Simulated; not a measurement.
**CH₉NSi₂: trial inputs and their diagnosis**

3 inputs were typed for CH₉NSi₂. Each is run as it stands; the log then has to tell whether the result can be used.

The runs use an electronic-structure code, Gaussian basis; the settings change from run to run.

## 1. The geometry

The structure was relaxed beforehand with PBE0-D4 in a triple-zeta def2 set.

SMILES `CN([SiH3])[SiH3]`, 13 atoms, charge 0, spin multiplicity 1.

Atoms are counted from 1 here; the program's logs count them from 0.

Bond lengths: C1–N2 1.462 Å, C1–H5 1.095 Å, C1–H6 1.095 Å, C1–H7 1.096 Å, N2–Si3 1.725 Å, N2–Si4 1.725 Å, Si3–H8 1.483 Å, Si3–H9 1.490 Å, Si3–H10 1.492 Å, Si4–H11 1.490 Å, Si4–H12 1.483 Å, Si4–H13 1.492 Å. Angles: N2–C1–H5 110.8°, N2–C1–H6 110.8°, N2–C1–H7 112.4°, H5–C1–H6 106.9°, H5–C1–H7 107.8°, H6–C1–H7 107.8°, C1–N2–Si3 116.8°, C1–N2–Si4 116.8°, Si3–N2–Si4 125.8°, N2–Si3–H8 108.6°, N2–Si3–H9 109.5°, N2–Si3–H10 112.4°, H8–Si3–H9 110.5°, H8–Si3–H10 109.1°, H9–Si3–H10 106.9°, N2–Si4–H11 109.5°, N2–Si4–H12 108.6°, N2–Si4–H13 112.4° and more.

Geometry (Å):

| atom | x (Å) | y (Å) | z (Å) |
| --- | --- | --- | --- |
| C1 | -0.3111 | 1.2543 | -0.7655 |
| N2 | -0.0772 | 0.0312 | -0.0002 |
| Si3 | 0.4894 | 0.2217 | 1.6182 |
| Si4 | -0.1887 | -1.4594 | -0.8618 |
| H5 | -1.0713 | 1.0913 | -1.5360 |
| H6 | -0.6815 | 2.0541 | -0.1164 |
| H7 | 0.5970 | 1.6172 | -1.2609 |
| H8 | 0.5505 | -1.1152 | 2.2577 |
| H9 | -0.4378 | 1.1158 | 2.3666 |
| H10 | 1.8403 | 0.8518 | 1.6761 |
| H11 | -1.5085 | -1.5386 | -1.5480 |
| H12 | -0.0377 | -2.5755 | 0.1034 |
| H13 | 0.8570 | -1.5836 | -1.9184 |

## 2. Try 1

Contents of in.yaml:

```yaml
crystal:
  periodic: [false, false, false]
  atoms:
    - {symbol: C, position_ang: [-0.311085, 1.254296, -0.765493]}
    - {symbol: N, position_ang: [-0.077225, 0.031221, -0.000246]}
    - {symbol: Si, position_ang: [0.489389, 0.221732, 1.618151]}
    - {symbol: Si, position_ang: [-0.188676, -1.459376, -0.861815]}
    - {symbol: H, position_ang: [-1.071306, 1.091313, -1.536035]}
    - {symbol: H, position_ang: [-0.681522, 2.054075, -0.116378]}
    - {symbol: H, position_ang: [0.596983, 1.617203, -1.260908]}
    - {symbol: H, position_ang: [0.550524, -1.115188, 2.257746]}
    - {symbol: H, position_ang: [-0.437825, 1.115757, 2.366636]}
    - {symbol: H, position_ang: [1.840294, 0.851842, 1.676077]}
    - {symbol: H, position_ang: [-1.508538, -1.538559, -1.548044]}
    - {symbol: H, position_ang: [-0.037697, -2.575469, 0.103441]}
    - {symbol: H, position_ang: [0.856983, -1.583648, -1.918433]}
basis:
  gaussian: {orbitals: 6-31G}
magnetization: {spin_polarized: true, initial_magnetization: 8}
hamiltonian: {xc: {name: r2SCAN}}
correlation: {method: rpa}
accuracy: high
scf: {lower_state_search: off}
```

Launch:

```sh
dft run in.yaml --threads 4 --pin off --events-out ev --progress --plain --max-ram 10444MiB
```

The program printed:

```text
Functional definition: r2SCAN
  name "r2SCAN"
  cite "Furness, Kaplan, Ning, Perdew & Sun, J. Phys. Chem. Lett. 11, 8208 (2020) doi:10.1021/acs.jpclett.0c02405"
  cite "Furness, Kaplan, Ning, Perdew & Sun, J. Phys. Chem. Lett. 11, 9248 (2020) doi:10.1021/acs.jpclett.0c03077"
  parent r2scan
  parameter k0 = 0.174
  parameter k1 = 0.065
  parameter a1 = 4.9479
  exchange = r2scan_x(k0 = k0, k1 = k1, a1 = a1)
  correlation = r2scan_c
these checks for a lower state are left out or cut short: stability, starts, cluster_reference, orbital_swaps, neighbouring_geometries, increment
1680 factors; integrals over basis functions are off by at most 4.4e-9 eV
mean field evaluation 1: about -18376.3581 eV, gradient 5.0e1 eV
mean field evaluation 2: about -18376.3505 eV, gradient 5.0e1 eV
mean field evaluation 4: about -18389.6176 eV, gradient 9.3e0 eV
mean field evaluation 8: about -18389.6258 eV, gradient 8.0e0 eV
mean field evaluation 16: about -18390.4944 eV, gradient 1.2e-1 eV
mean field evaluation 32: about -18390.4850 eV, gradient 1.9e-4 eV
mean field -18390.48501990 eV, -675.8378589628 hartree, gradient 9.9e-8 eV, S^2 20.012065; 0 other end points of the search recorded, 0 dependent functions left out
12 core orbitals not correlated: weight in the atoms' cores, before any rotation towards them, 1.000 or more for the frozen orbitals, at most 0.000 for the correlated occupied ones
reference -18339.30041731 eV, -673.9568595118 hartree; 17, 9 occupied and 33, 41 virtual orbitals, 1680 factors
Total energy: -18356.01004110 eV, -674.5709268599 hartree
Checks for a lower state left out: stability, starts, cluster_reference, orbital_swaps, neighbouring_geometries, increment
```

Run time: 6.5 s. Hardware: 4 threads of Intel Xeon Platinum 8488C, shared host; peak memory 0.32 GiB.

What is wrong: The run converged, but a converged run isn't a right one. The spin is set far too high for this molecule. It asks for 8 unpaired electrons; the ground state has 0. Its energy belongs to an excited spin state, not the ground state. Fix: set initial_magnetization back to that of the ground state.

## 3. Try 2

Contents of in.yaml:

```yaml
crystal:
  periodic: [false, false, false]
  atoms:
    - {symbol: C, position_ang: [-0.311085, 1.254296, -0.765493]}
    - {symbol: N, position_ang: [-0.077225, 0.031221, -0.000246]}
    - {symbol: Si, position_ang: [0.489389, 0.221732, 1.618151]}
    - {symbol: Si, position_ang: [-0.188676, -1.459376, -0.861815]}
    - {symbol: H, position_ang: [-1.071306, 1.091313, -1.536035]}
    - {symbol: H, position_ang: [-0.681522, 2.054075, -0.116378]}
    - {symbol: H, position_ang: [0.600524, -0.815188, 2.557746]}
    - {symbol: H, position_ang: [0.550524, -1.115188, 2.257746]}
    - {symbol: H, position_ang: [-0.437825, 1.115757, 2.366636]}
    - {symbol: H, position_ang: [1.840294, 0.851842, 1.676077]}
    - {symbol: H, position_ang: [-1.508538, -1.538559, -1.548044]}
    - {symbol: H, position_ang: [-0.037697, -2.575469, 0.103441]}
    - {symbol: H, position_ang: [0.856983, -1.583648, -1.918433]}
basis:
  gaussian: {orbitals: pcseg-2}
hamiltonian: {xc: {name: PBE-QIDH}}
accuracy: high
scf: {lower_state_search: full}
output: {forces: true}
```

The command is unchanged.

The program printed, cut to the lines that bear on the results:

```text
Functional definition: PBE-QIDH
  name "PBE-QIDH"
  cite "Brémond, Sancho-García, Pérez-Jiménez & Adamo, J. Chem. Phys. 141, 031101 (2014) doi:10.1063/1.4890314"
  cite "Perdew, Burke & Ernzerhof, Phys. Rev. Lett. 77, 3865 (1996) doi:10.1103/PhysRevLett.77.3865"
[...]
4735 factors; integrals over basis functions are off by at most 2.5e-8 eV
[...]
mean field -18396.86136806 eV, -676.0721854358 hartree, gradient 6.0e-8 eV, S^2 0.000000; 1 other end points of the search recorded, 0 dependent functions left out; unrestricted orbitals would lower it
12 core orbitals not correlated: weight in the atoms' cores, before any rotation towards them, 1.000 or more for the frozen orbitals, at most 0.000 for the correlated occupied ones
reference -18396.86136959 eV, -676.0721854919 hartree; 13, 13 occupied and 229, 229 virtual orbitals, 4735 factors
[...]
Atom 3 at    -0.188676    -1.459376    -0.861815 Å, force    -0.068064     0.366524    -0.615114 eV/Å
Atom 4 at    -1.071306     1.091313    -1.536035 Å, force    -0.026972    -0.272411     0.300855 eV/Å
Atom 5 at    -0.681522     2.054075    -0.116378 Å, force     0.149205    -0.018189     0.022010 eV/Å
Atom 6 at     0.600524    -0.815188     2.557746 Å, force     5.154296    25.323051    30.422530 eV/Å
Atom 7 at     0.550524    -1.115188     2.257746 Å, force    -4.792554   -29.872979   -27.440165 eV/Å
Atom 8 at    -0.437825     1.115757     2.366636 Å, force     0.283875    -0.642431     0.552285 eV/Å
Atom 9 at     1.840294     0.851842     1.676077 Å, force     0.003342    -0.715929     0.435298 eV/Å
Atom 10 at    -1.508538    -1.538559    -1.548044 Å, force     0.181244    -0.085173     0.213656 eV/Å
Atom 11 at    -0.037697    -2.575469     0.103441 Å, force     0.101208     0.031619     0.188108 eV/Å
Atom 12 at     0.856983    -1.583648    -1.918433 Å, force    -0.130754     0.012607     0.236278 eV/Å
Dipole moment:     0.254312    -0.874153     1.540546 e Å
```

Wall time 57 s (4 threads of Intel Xeon Platinum 8488C, shared host); peak memory 2.1 GiB.

**Diagnosis.** The run converged, but a converged run isn't a right one. One atom was put on top of another. The shortest distance is 0.43 Å (H7–H8), against 1.09 Å in the relaxed molecule. Its energy is no property of the relaxed molecule. To mend it, restore the atom's position.

## 4. Try 3

Contents of in.yaml:

```yaml
crystal:
  periodic: [false, false, false]
  atoms:
    - {symbol: C, position_ang: [-0.311085, 1.254296, -0.765493]}
    - {symbol: N, position_ang: [-0.077225, 0.031221, -0.000246]}
    - {symbol: Si, position_ang: [0.489389, 0.221732, 1.618151]}
    - {symbol: Si, position_ang: [-0.188676, -1.459376, -0.861815]}
    - {symbol: H, position_ang: [-1.071306, 1.091313, -1.536035]}
    - {symbol: H, position_ang: [-0.681522, 2.054075, -0.116378]}
    - {symbol: H, position_ang: [0.596983, 1.617203, -1.260908]}
    - {symbol: H, position_ang: [0.550524, -1.115188, 2.257746]}
    - {symbol: H, position_ang: [-0.437825, 1.115757, 2.366636]}
    - {symbol: H, position_ang: [1.840294, 0.851842, 1.676077]}
    - {symbol: H, position_ang: [-1.508538, -1.538559, -1.548044]}
    - {symbol: H, position_ang: [-0.037697, -2.575469, 0.103441]}
    - {symbol: H, position_ang: [0.856983, -1.583648, -1.918433]}
basis:
  gaussian: {orbitals: cc-pVTZ}
magnetization: {spin_polarized: true, initial_magnetization: 0}
hamiltonian: {xc: {name: PBE1PBE}}
accuracy: high
```

Same command.

The program printed:

```text
Error: YAML parse error: error: line 20 column 19: hamiltonian.xc: no functional is named "PBE1PBE"; the names, which are not case-sensitive, are SVWN5, SPW92, PBE, PBE0, PBEsol, revPBE, revPBE0, RPBE, rPW86-PBE, HSE06, wPBEh, LC-wPBE, HISS, HF, BLYP, B3LYP, B3LYP5, BHLYP, CAM-B3LYP, r2SCAN, r2SCANh, r2SCAN0, r2SCAN50, B97, wB97, wB97X, wB97X-V, B97M-V, wB97M-V, B2PLYP, B2GP-PLYP, PBE0-DH, PBE-QIDH
  --> <input>:20:19
   |
18 |   gaussian: {orbitals: cc-pVTZ}
19 | magnetization: {spin_polarized: true, initial_magnetization: 0}
20 | hamiltonian: {xc: {name: PBE1PBE}}
   |                   ^ hamiltonian.xc: no functional is named "PBE1PBE"; the names, which are not case-sensitive, are SVWN5, SPW92, PBE, PBE0, PBEsol, revPBE, revPBE0, RPBE, rPW86-PBE, HSE06, wPBEh, LC-wPBE, HISS, HF, BLYP, B3LYP, B3LYP5, BHLYP, CAM-B3LYP, r2SCAN, r2SCANh, r2SCAN0, r2SCAN50, B97, wB97, wB97X, wB97X-V, B97M-V, wB97M-V, B2PLYP, B2GP-PLYP, PBE0-DH, PBE-QIDH
21 | accuracy: high
   |
```

Run time: 0.05 s. Hardware: 4 threads of Intel Xeon Platinum 8488C, shared host.

**Diagnosis.** The program refused the input. The method's name isn't one that the program takes here. To mend it, name a functional that the program knows.

## 5. How the tries ended

| try | level | ended | cause | time |
| --- | --- | --- | --- | --- |
| 1 | RPA/6-31G | converged | the spin is set far too high for this molecule | 6.5 s |
| 2 | PBE-QIDH/pcseg-2 | converged | one atom was put on top of another | 57 s |
| 3 | PBE1PBE/cc-pVTZ | refused | the method's name isn't one that the program takes here | 0.05 s |

**Reading.** 2 converged, 1 refused. A refusal costs next to no computing time. The dangerous case is the input that converges on a wrong geometry, charge, spin, basis or grid: often only a look at the input shows it.
